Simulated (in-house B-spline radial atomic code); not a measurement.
# Np⁴⁺: excited configurations

Wanted: excitation energies of Np⁴⁺ as differences of total energies (ΔSCF).

The numbers are computed with in-house B-spline radial atomic code version 1 (Dirac-Hartree-Fock, average of configuration, Fermi nucleus, basis-set limit), except any that are marked as measured or tabulated.

### 1 Starting point

* element: neptunium (Z = 93)
* charge: +4
* electrons: 89
* configuration: [Rn] 5f3
* Hamiltonian: Dirac-Coulomb
* nucleus: Fermi, rms radius 5.744 fm

The outer shells:

[Rn] 5f3
```
[Rn] core
5f [↑ ][↑ ][↑ ][  ][  ][  ][  ]
```

The boxes draw the filling by Hund's rule, which heavy ions in jj coupling don't follow; these runs average over all states of the configuration.

Input settings:

```ini
Z = 93
electrons = 89.0
configuration = [Rn] 5f3
hamiltonian = dirac
method = hf
spin_polarised = False
nucleus = fermi
rms_radius = 5.743554869145866
mass_number = 237
atomic_mass = 237.04817164
speed_of_light = 137.035999084
```

The reference is known from an earlier run: -28844.435008 hartree in all. Up to eight levels, counted from the top:

```csv
orbital,occupation,energy (eV),<r> (bohr)
5p3/2,4,-269.03,0.7573
5d3/2,4,-163.68,0.8455
5d5/2,6,-154.51,0.8725
6s1/2,2,-97.244,1.434
6p1/2,2,-73.976,1.564
6p3/2,4,-62.459,1.753
5f5/2,1.28571,-48.570,1.247
5f7/2,1.71429,-47.592,1.271
```

### 2 Run with [Xe] 4f14 5d10 5f3 6s2 6p5 10g1

Settings: those of step 1 with these lines changed.

```diff
@@ -2,3 +2,3 @@
 electrons = 89.0
-configuration = [Rn] 5f3
+configuration = [Xe] 4f14 5d10 5f3 6s2 6p5 10g1
 hamiltonian = dirac
```

Main fields of the result record, rounded:

```text
status: converged
scf [iteration, energy, orbital gradient]:
  - [1, -28831.5150688, 1.83]
  - [2, -28840.62816, 0.247]
  - [3, -28841.9927641, 0.0837]
  - [4, -28842.1314582, 0.0308]
  - [5, -28842.148494, 0.00954]
  - [6, -28842.1504909, 0.00222]
  - [7, -28842.1505802, 0.000486]
  - [8, -28842.1505845, 5.43e-05]
  - [9, -28842.1505846, 2.58e-06]
  - [10, -28842.1505846, 3.21e-07]
energy [hartree]: {"total": -28842.1505846, "kinetic": 35455.6777836, "nuclear": -74395.911907, "coulomb": 10570.1874175, "exact_exchange": -472.103878714}
breit [hartree]: {"gaunt": 43.7207, "retardation": -4.604681, "frequency_dependence": -1.059013}
qed [hartree]: {"self_energy": 35.51006, "uehling": -9.0052, "wichmann_kroll": 0.4852965}
total_with_corrections [hartree]: -28777.0656333
orbitals [hartree, bohr; first row names the columns]:
  - ["name", "occ", "eps", "<r>"]
  - ["1s1/2", 2.0, -4395.0154, 0.01344]
  - ["2s1/2", 2.0, -832.85381, 0.055593]
  - ["2p1/2", 2.0, -802.48612, 0.045007]
  - ["2p3/2", 4.0, -653.89089, 0.055334]
  - ["3s1/2", 2.0, -215.62767, 0.14467]
  - ["3p1/2", 2.0, -201.84239, 0.13597]
  - ["3p3/2", 4.0, -167.15882, 0.15446]
  - ["3d3/2", 4.0, -145.4902, 0.13332]
  - ["3d5/2", 6.0, -138.54788, 0.13877]
  - ["4s1/2", 2.0, -58.473868, 0.31427]
  - ["4p1/2", 2.0, -52.197251, 0.31264]
  - ["4p3/2", 4.0, -42.990579, 0.34793]
  - ["4d3/2", 4.0, -32.972358, 0.34452]
  - ["4d5/2", 6.0, -31.272811, 0.35524]
  - ["5s1/2", 2.0, -15.117485, 0.65705]
  - ["5p1/2", 2.0, -12.566686, 0.68342]
  - ["5p3/2", 4.0, -10.365709, 0.75813]
  - ["4f5/2", 6.0, -18.064949, 0.34412]
  - ["4f7/2", 8.0, -17.62391, 0.3494]
  - ["5d3/2", 4.0, -6.4931922, 0.84373]
  - ["5d5/2", 6.0, -6.1564521, 0.87062]
  - ["5f5/2", 1.2857, -2.2458581, 1.2161]
  - ["5f7/2", 1.7143, -2.2093581, 1.2369]
  - ["6s1/2", 2.0, -3.9788279, 1.4164]
  - ["6p1/2", 1.6667, -3.141998, 1.5388]
  - ["6p3/2", 3.3333, -2.7055994, 1.7139]
  - ["10g7/2", 0.44444, -0.12677092, 27.495]
  - ["10g9/2", 0.55556, -0.12682594, 27.482]
sum_r [bohr^k]: {"-1": 800.1135, "1": 70.60352, "2": 895.5273}
energy_minus_base [hartree]: 2.28442359
energy_minus_base_with_corrections [hartree]: 2.28099474
```

Wall time 3.8 s (1 thread, shared host).

energy_minus_base is the energy less that of the reference run.

### 3 Run with [Xe] 4f14 5d9 5f3 5g1 6s2 6p6

Settings: those of step 2 with these lines changed.

```diff
@@ -2,3 +2,3 @@
 electrons = 89.0
-configuration = [Xe] 4f14 5d10 5f3 6s2 6p5 10g1
+configuration = [Xe] 4f14 5d9 5f3 5g1 6s2 6p6
 hamiltonian = dirac
```

From the record:

```text
status: converged
scf [iteration, energy, orbital gradient]:
  - [1, -28826.7930303, 1.83]
  - [2, -28836.3434874, 0.28]
  - [3, -28839.0970159, 0.0817]
  - [4, -28839.2486696, 0.0305]
  - [5, -28839.2663661, 0.00785]
  - [6, -28839.2680418, 0.00164]
  - [7, -28839.2681053, 0.000437]
  - [8, -28839.2681083, 6.25e-05]
  - [9, -28839.2681084, 1.5e-06]
  - [10, -28839.2681084, 3.11e-07]
energy [hartree]: {"total": -28839.2681084, "kinetic": 35453.8040578, "nuclear": -74381.0207302, "coulomb": 10559.1741799, "exact_exchange": -471.225615947}
breit [hartree]: {"gaunt": 43.72236, "retardation": -4.604825, "frequency_dependence": -1.059488}
qed [hartree]: {"self_energy": 35.51259, "uehling": -9.005672, "wichmann_kroll": 0.4853235}
total_with_corrections [hartree]: -28774.1800307
orbitals [hartree, bohr; first row names the columns]:
  - ["name", "occ", "eps", "<r>"]
  - ["1s1/2", 2.0, -4395.1887, 0.01344]
  - ["2s1/2", 2.0, -833.0416, 0.055592]
  - ["2p1/2", 2.0, -802.67308, 0.045007]
  - ["2p3/2", 4.0, -654.07847, 0.055334]
  - ["3s1/2", 2.0, -215.80102, 0.14467]
  - ["3p1/2", 2.0, -202.01759, 0.13596]
  - ["3p3/2", 4.0, -167.33119, 0.15445]
  - ["3d3/2", 4.0, -145.6635, 0.13331]
  - ["3d5/2", 6.0, -138.72052, 0.13877]
  - ["4s1/2", 2.0, -58.630975, 0.31424]
  - ["4p1/2", 2.0, -52.353707, 0.31259]
  - ["4p3/2", 4.0, -43.14511, 0.34785]
  - ["4d3/2", 4.0, -33.120755, 0.34479]
  - ["4d5/2", 6.0, -31.420623, 0.35553]
  - ["5s1/2", 2.0, -15.210442, 0.65494]
  - ["5p1/2", 2.0, -12.639263, 0.68004]
  - ["5p3/2", 4.0, -10.416416, 0.75341]
  - ["4f5/2", 6.0, -18.217121, 0.34387]
  - ["4f7/2", 8.0, -17.775783, 0.34913]
  - ["5d3/2", 3.6, -6.5553581, 0.83737]
  - ["5d5/2", 5.4, -6.2130715, 0.86322]
  - ["5f5/2", 1.2857, -2.2271427, 1.18]
  - ["5f7/2", 1.7143, -2.1857816, 1.1996]
  - ["5g7/2", 0.44444, -0.50533845, 5.3448]
  - ["5g9/2", 0.55556, -0.50559525, 5.3382]
  - ["6s1/2", 2.0, -3.9669671, 1.4013]
  - ["6p1/2", 2.0, -3.0778772, 1.5176]
  - ["6p3/2", 4.0, -2.6184086, 1.6896]
sum_r [bohr^k]: {"-1": 799.9534, "1": 48.87867, "2": 75.31164}
energy_minus_base [hartree]: 5.16689973
energy_minus_base_with_corrections [hartree]: 5.1665974
```

It took 1.9 s on 1 thread, shared host.

Radial density 4πr²n(r) and radial functions P(r) = rR(r):

```csv
r (bohr),4πr²n,5d5/2,5f7/2,5g9/2
0.00190,53.01,0.0001,0.0000,0.0000
0.00308,86.69,0.0004,0.0000,0.0000
0.00500,124.0,0.0015,0.0000,0.0000
0.00811,144.8,0.0056,0.0001,0.0000
0.0132,134.3,0.0199,0.0003,0.0000
0.0213,131.1,0.0630,0.0019,0.0000
0.0346,173.3,0.1743,0.0097,0.0000
0.0562,161.9,0.3721,0.0424,0.0000
0.0912,158.7,0.4872,0.1466,0.0001
0.148,150.4,0.0862,0.3562,0.0004
0.240,116.9,-0.6440,0.4957,0.0015
0.389,88.53,-0.2390,0.1466,0.0048
0.632,40.02,1.0699,-0.6390,0.0131
1.03,19.28,1.0171,-0.9915,0.0340
1.66,8.166,0.2617,-0.6204,0.0932
2.70,0.8137,0.0164,-0.1653,0.2616
4.38,0.2390,0.0002,-0.0126,0.4858
7.11,0.1139,0.0000,-0.0002,0.3372
11.5,0.001949,0.0000,0.0000,0.0441
18.7,1.251e-07,0.0000,0.0000,0.0004
```

Clear maxima of the radial density (full grid of the record): 0.0081, 0.044, 0.12, 0.31, 4.4 bohr.

X-ray form factor of the spherical density:

```csv
sinθ/λ (1/Å),f (electrons)
0,89.000
0.1,84.950
0.2,77.542
0.3,69.210
0.4,61.897
0.6,50.832
0.8,42.490
1,35.984
1.4,26.625
1.8,20.251
2.5,14.509
4,9.004
6,5.215
```

### 4 [Xe] 4f14 5d9 5f3 6s2 6p6 9p1

Settings: those of step 3 with these lines changed.

```diff
@@ -2,3 +2,3 @@
 electrons = 89.0
-configuration = [Xe] 4f14 5d9 5f3 5g1 6s2 6p6
+configuration = [Xe] 4f14 5d9 5f3 6s2 6p6 9p1
 hamiltonian = dirac
```

From the record:

```text
status: converged
scf [iteration, energy, orbital gradient]:
  - [1, -28826.7128991, 1.83]
  - [2, -28837.2352887, 0.276]
  - [3, -28838.9734158, 0.0949]
  - [4, -28839.1473115, 0.0351]
  - [5, -28839.1683723, 0.0097]
  - [6, -28839.1709207, 0.00226]
  - [7, -28839.1710511, 0.000424]
  - [8, -28839.1710538, 7.44e-05]
  - [9, -28839.1710539, 2.39e-06]
  - [10, -28839.1710539, 3.21e-07]
energy [hartree]: {"total": -28839.1710539, "kinetic": 35453.7287034, "nuclear": -74374.7448628, "coulomb": 10553.0783415, "exact_exchange": -471.233235991}
breit [hartree]: {"gaunt": 43.72262, "retardation": -4.604865, "frequency_dependence": -1.0595}
qed [hartree]: {"self_energy": 35.51261, "uehling": -9.005672, "wichmann_kroll": 0.4853236}
total_with_corrections [hartree]: -28774.082746
orbitals [hartree, bohr; first row names the columns]:
  - ["name", "occ", "eps", "<r>"]
  - ["1s1/2", 2.0, -4395.2563, 0.01344]
  - ["2s1/2", 2.0, -833.10976, 0.055592]
  - ["2p1/2", 2.0, -802.74116, 0.045007]
  - ["2p3/2", 4.0, -654.14665, 0.055334]
  - ["3s1/2", 2.0, -215.8696, 0.14467]
  - ["3p1/2", 2.0, -202.08616, 0.13596]
  - ["3p3/2", 4.0, -167.3998, 0.15445]
  - ["3d3/2", 4.0, -145.73202, 0.13331]
  - ["3d5/2", 6.0, -138.78905, 0.13877]
  - ["4s1/2", 2.0, -58.6999, 0.31424]
  - ["4p1/2", 2.0, -52.422651, 0.31259]
  - ["4p3/2", 4.0, -43.214116, 0.34785]
  - ["4d3/2", 4.0, -33.189687, 0.34479]
  - ["4d5/2", 6.0, -31.489573, 0.35553]
  - ["5s1/2", 2.0, -15.28019, 0.65495]
  - ["5p1/2", 2.0, -12.70907, 0.68005]
  - ["5p3/2", 4.0, -10.486391, 0.75344]
  - ["4f5/2", 6.0, -18.286041, 0.34387]
  - ["4f7/2", 8.0, -17.844709, 0.34913]
  - ["5d3/2", 3.6, -6.6254385, 0.83745]
  - ["5d5/2", 5.4, -6.2832079, 0.86331]
  - ["5f5/2", 1.2857, -2.29795, 1.1805]
  - ["5f7/2", 1.7143, -2.2566286, 1.2001]
  - ["6s1/2", 2.0, -4.039167, 1.4015]
  - ["6p1/2", 2.0, -3.1503051, 1.5178]
  - ["6p3/2", 4.0, -2.6911737, 1.6898]
  - ["9p1/2", 0.33333, -0.42150292, 8.8053]
  - ["9p3/2", 0.66667, -0.40190441, 9.2429]
sum_r [bohr^k]: {"-1": 799.8859, "1": 52.63832, "2": 135.9704}
energy_minus_base [hartree]: 5.26395422
energy_minus_base_with_corrections [hartree]: 5.2638821
```

It took 1.7 s on 1 thread, shared host.

### 5 Run with [Xe] 4f14 5d10 5f3 6s2 6p5 7s1

Settings: those of step 4 with these lines changed.

```diff
@@ -2,3 +2,3 @@
 electrons = 89.0
-configuration = [Xe] 4f14 5d9 5f3 6s2 6p6 9p1
+configuration = [Xe] 4f14 5d10 5f3 6s2 6p5 7s1
 hamiltonian = dirac
```

From the record:

```text
status: converged
scf [iteration, energy, orbital gradient]:
  - [1, -28833.0334891, 1.83]
  - [2, -28841.4967051, 0.29]
  - [3, -28843.1330431, 0.095]
  - [4, -28843.2897177, 0.031]
  - [5, -28843.307704, 0.00926]
  - [6, -28843.3099746, 0.00226]
  - [7, -28843.3100695, 0.00051]
  - [8, -28843.3100744, 4.97e-05]
  - [9, -28843.3100744, 2.36e-06]
  - [10, -28843.3100744, 3.05e-07]
energy [hartree]: {"total": -28843.3100744, "kinetic": 35457.1839444, "nuclear": -74424.9133424, "coulomb": 10596.5773819, "exact_exchange": -472.158058301}
breit [hartree]: {"gaunt": 43.72157, "retardation": -4.604756, "frequency_dependence": -1.058941}
qed [hartree]: {"self_energy": 35.5116, "uehling": -9.005615, "wichmann_kroll": 0.4853174}
total_with_corrections [hartree]: -28778.2231061
orbitals [hartree, bohr; first row names the columns]:
  - ["name", "occ", "eps", "<r>"]
  - ["1s1/2", 2.0, -4394.7094, 0.01344]
  - ["2s1/2", 2.0, -832.55053, 0.055593]
  - ["2p1/2", 2.0, -802.18187, 0.045007]
  - ["2p3/2", 4.0, -653.58696, 0.055334]
  - ["3s1/2", 2.0, -215.32594, 0.14467]
  - ["3p1/2", 2.0, -201.53985, 0.13597]
  - ["3p3/2", 4.0, -166.85635, 0.15446]
  - ["3d3/2", 4.0, -145.18752, 0.13332]
  - ["3d5/2", 6.0, -138.24523, 0.13877]
  - ["4s1/2", 2.0, -58.173416, 0.31427]
  - ["4p1/2", 2.0, -51.895772, 0.31264]
  - ["4p3/2", 4.0, -42.68925, 0.34794]
  - ["4d3/2", 4.0, -32.670923, 0.34453]
  - ["4d5/2", 6.0, -30.971416, 0.35525]
  - ["5s1/2", 2.0, -14.820526, 0.65701]
  - ["5p1/2", 2.0, -12.268097, 0.68351]
  - ["5p3/2", 4.0, -10.067801, 0.75833]
  - ["4f5/2", 6.0, -17.763456, 0.34414]
  - ["4f7/2", 8.0, -17.322425, 0.34941]
  - ["5d3/2", 4.0, -6.196086, 0.84409]
  - ["5d5/2", 6.0, -5.8596179, 0.87102]
  - ["5f5/2", 1.2857, -1.9526256, 1.2228]
  - ["5f7/2", 1.7143, -1.9164389, 1.2443]
  - ["6s1/2", 2.0, -3.6956305, 1.4178]
  - ["6p1/2", 1.6667, -2.8567654, 1.5463]
  - ["6p3/2", 3.3333, -2.4256443, 1.7298]
  - ["7s1/2", 1.0, -1.2888851, 3.0364]
sum_r [bohr^k]: {"-1": 800.4254, "1": 46.24676, "2": 53.43044}
energy_minus_base [hartree]: 1.12493372
energy_minus_base_with_corrections [hartree]: 1.12352194
```

Run time: 1.6 s. Hardware: 1 thread, shared host.

### 6 Run with [Rn] 5f2 7g1

Settings: those of step 5 with these lines changed.

```diff
@@ -2,3 +2,3 @@
 electrons = 89.0
-configuration = [Xe] 4f14 5d10 5f3 6s2 6p5 7s1
+configuration = [Rn] 5f2 7g1
 hamiltonian = dirac
```

From the record:

```text
status: converged
scf [iteration, energy, orbital gradient]:
  - [1, -28833.4524725, 1.83]
  - [2, -28841.9251512, 0.206]
  - [3, -28842.8768391, 0.0718]
  - [4, -28842.9796288, 0.0278]
  - [5, -28842.9932502, 0.00818]
  - [6, -28842.9945281, 0.00137]
  - [7, -28842.9945757, 0.000387]
  - [8, -28842.9945777, 3.53e-05]
  - [9, -28842.9945778, 1.3e-06]
  - [10, -28842.9945778, 1.4e-07]
energy [hartree]: {"total": -28842.9945778, "kinetic": 35457.4798335, "nuclear": -74392.9377069, "coulomb": 10564.9548306, "exact_exchange": -472.491534875}
breit [hartree]: {"gaunt": 43.72997, "retardation": -4.606024, "frequency_dependence": -1.059414}
qed [hartree]: {"self_energy": 35.51163, "uehling": -9.005397, "wichmann_kroll": 0.4853088}
total_with_corrections [hartree]: -28777.9007068
orbitals [hartree, bohr; first row names the columns]:
  - ["name", "occ", "eps", "<r>"]
  - ["1s1/2", 2.0, -4395.055, 0.01344]
  - ["2s1/2", 2.0, -832.91656, 0.055593]
  - ["2p1/2", 2.0, -802.54479, 0.045008]
  - ["2p3/2", 4.0, -653.95416, 0.055335]
  - ["3s1/2", 2.0, -215.71077, 0.14468]
  - ["3p1/2", 2.0, -201.9247, 0.13597]
  - ["3p3/2", 4.0, -167.24212, 0.15446]
  - ["3d3/2", 4.0, -145.57002, 0.13332]
  - ["3d5/2", 6.0, -138.62845, 0.13877]
  - ["4s1/2", 2.0, -58.556136, 0.31426]
  - ["4p1/2", 2.0, -52.279842, 0.31261]
  - ["4p3/2", 4.0, -43.072055, 0.3479]
  - ["4d3/2", 4.0, -33.051792, 0.34451]
  - ["4d5/2", 6.0, -31.352115, 0.35522]
  - ["5s1/2", 2.0, -15.195368, 0.65629]
  - ["5p1/2", 2.0, -12.640411, 0.68172]
  - ["5p3/2", 4.0, -10.431879, 0.7555]
  - ["4f5/2", 6.0, -18.142466, 0.34411]
  - ["4f7/2", 8.0, -17.701356, 0.34938]
  - ["5d3/2", 4.0, -6.5392433, 0.84122]
  - ["5d5/2", 6.0, -6.1993426, 0.86757]
  - ["6s1/2", 2.0, -4.0281959, 1.4089]
  - ["6p1/2", 2.0, -3.1458354, 1.5269]
  - ["6p3/2", 4.0, -2.6940772, 1.6999]
  - ["5f5/2", 0.85714, -2.2773576, 1.1955]
  - ["5f7/2", 1.1429, -2.2385006, 1.2155]
  - ["7g7/2", 0.44444, -0.2591989, 12.364]
  - ["7g9/2", 0.55556, -0.25935299, 12.354]
sum_r [bohr^k]: {"-1": 800.0815, "1": 55.72042, "2": 217.4547}
energy_minus_base [hartree]: 1.44043039
energy_minus_base_with_corrections [hartree]: 1.4459213
```

Run time: 1.9 s. Hardware: 1 thread, shared host.

### 7 Run with [Xe] 4f14 5d9 5f3 6s2 6p6 8f1

Settings: those of step 6 with these lines changed.

```diff
@@ -2,3 +2,3 @@
 electrons = 89.0
-configuration = [Rn] 5f2 7g1
+configuration = [Xe] 4f14 5d9 5f3 6s2 6p6 8f1
 hamiltonian = dirac
```

From the record:

```text
status: converged
scf [iteration, energy, orbital gradient]:
  - [1, -28826.6504538, 1.83]
  - [2, -28837.3247036, 0.261]
  - [3, -28838.8996276, 0.0943]
  - [4, -28839.0644175, 0.0366]
  - [5, -28839.087813, 0.0102]
  - [6, -28839.0896835, 0.00186]
  - [7, -28839.0897538, 0.00042]
  - [8, -28839.0897572, 2.51e-05]
  - [9, -28839.0897572, 2.09e-06]
  - [10, -28839.0897572, 4.8e-07]
energy [hartree]: {"total": -28839.0897572, "kinetic": 35453.6130642, "nuclear": -74373.6153471, "coulomb": 10552.1435267, "exact_exchange": -471.231000913}
breit [hartree]: {"gaunt": 43.72227, "retardation": -4.604814, "frequency_dependence": -1.059484}
qed [hartree]: {"self_energy": 35.51256, "uehling": -9.005666, "wichmann_kroll": 0.4853232}
total_with_corrections [hartree]: -28774.0017745
orbitals [hartree, bohr; first row names the columns]:
  - ["name", "occ", "eps", "<r>"]
  - ["1s1/2", 2.0, -4395.2682, 0.01344]
  - ["2s1/2", 2.0, -833.1208, 0.055592]
  - ["2p1/2", 2.0, -802.75234, 0.045007]
  - ["2p3/2", 4.0, -654.15767, 0.055334]
  - ["3s1/2", 2.0, -215.87997, 0.14467]
  - ["3p1/2", 2.0, -202.09656, 0.13596]
  - ["3p3/2", 4.0, -167.41016, 0.15445]
  - ["3d3/2", 4.0, -145.7425, 0.13331]
  - ["3d5/2", 6.0, -138.79951, 0.13877]
  - ["4s1/2", 2.0, -58.710245, 0.31424]
  - ["4p1/2", 2.0, -52.432984, 0.31259]
  - ["4p3/2", 4.0, -43.224467, 0.34785]
  - ["4d3/2", 4.0, -33.200123, 0.34479]
  - ["4d5/2", 6.0, -31.500013, 0.35553]
  - ["5s1/2", 2.0, -15.290532, 0.65497]
  - ["5p1/2", 2.0, -12.719495, 0.68007]
  - ["5p3/2", 4.0, -10.496921, 0.75346]
  - ["4f5/2", 6.0, -18.296523, 0.34387]
  - ["4f7/2", 8.0, -17.855198, 0.34913]
  - ["5d3/2", 3.6, -6.6362737, 0.83745]
  - ["5d5/2", 5.4, -6.2940804, 0.86331]
  - ["5f5/2", 1.2857, -2.3093127, 1.1791]
  - ["5f7/2", 1.7143, -2.2679944, 1.1987]
  - ["6s1/2", 2.0, -4.0494144, 1.4017]
  - ["6p1/2", 2.0, -3.1606846, 1.5181]
  - ["6p3/2", 4.0, -2.7016254, 1.6901]
  - ["8f5/2", 0.42857, -0.32779241, 10.314]
  - ["8f7/2", 0.57143, -0.3269565, 10.346]
sum_r [bohr^k]: {"-1": 799.8738, "1": 53.87223, "2": 164.2048}
energy_minus_base [hartree]: 5.34525095
energy_minus_base_with_corrections [hartree]: 5.34485357
```

Wall time 1.8 s (1 thread, shared host).

### 8 Energies above the reference

| net move | configuration | energy above the reference (eV) | with Breit, QED, recoil (eV) | largest <r> (bohr) |
| --- | --- | --- | --- | --- |
| 6p → 7s | [Xe] 4f14 5d10 5f3 6s2 6p5 7s1 | 30.611 | 30.573 | 3.04 |
| 5f → 7g | [Rn] 5f2 7g1 | 39.196 | 39.346 | 12.4 |
| 6p → 10g | [Xe] 4f14 5d10 5f3 6s2 6p5 10g1 | 62.162 | 62.069 | 27.5 |
| 5d → 5g | [Xe] 4f14 5d9 5f3 5g1 6s2 6p6 | 140.60 | 140.59 | 5.34 |
| 5d → 9p | [Xe] 4f14 5d9 5f3 6s2 6p6 9p1 | 143.24 | 143.24 | 9.24 |
| 5d → 8f | [Xe] 4f14 5d9 5f3 6s2 6p6 8f1 | 145.45 | 145.44 | 10.3 |

Quantum defects of the promoted electron, δ = n − ζ/√(−2ε) with ζ = 5 and ε its orbital energy in hartree:

| promotion | δ |
| --- | --- |
| 6p → 7s | 3.886 |
| 5f → 7g | 0.057 |
| 6p → 10g | 0.071 |
| 5d → 9p | 3.468 |
| 5d → 8f | 1.820 |

What this shows: The energies run from 30.611 eV (6p → 7s) to 145.45 eV (5d → 8f). 4 of them lie more than 2 % above the ionisation threshold that Koopmans' theorem gives (47.592 eV), where such states can decay by emitting an electron. Of those tabulated, the defect is largest for 7s (3.89) and least for 7g (0.06): low angular momentum penetrates the core, high angular momentum stays outside it. Two partly filled shells share a symmetry and can mix in the average, which may lower the energy, for: 5d → 8f. These are averages over configurations, without correlation, not spectroscopic levels.
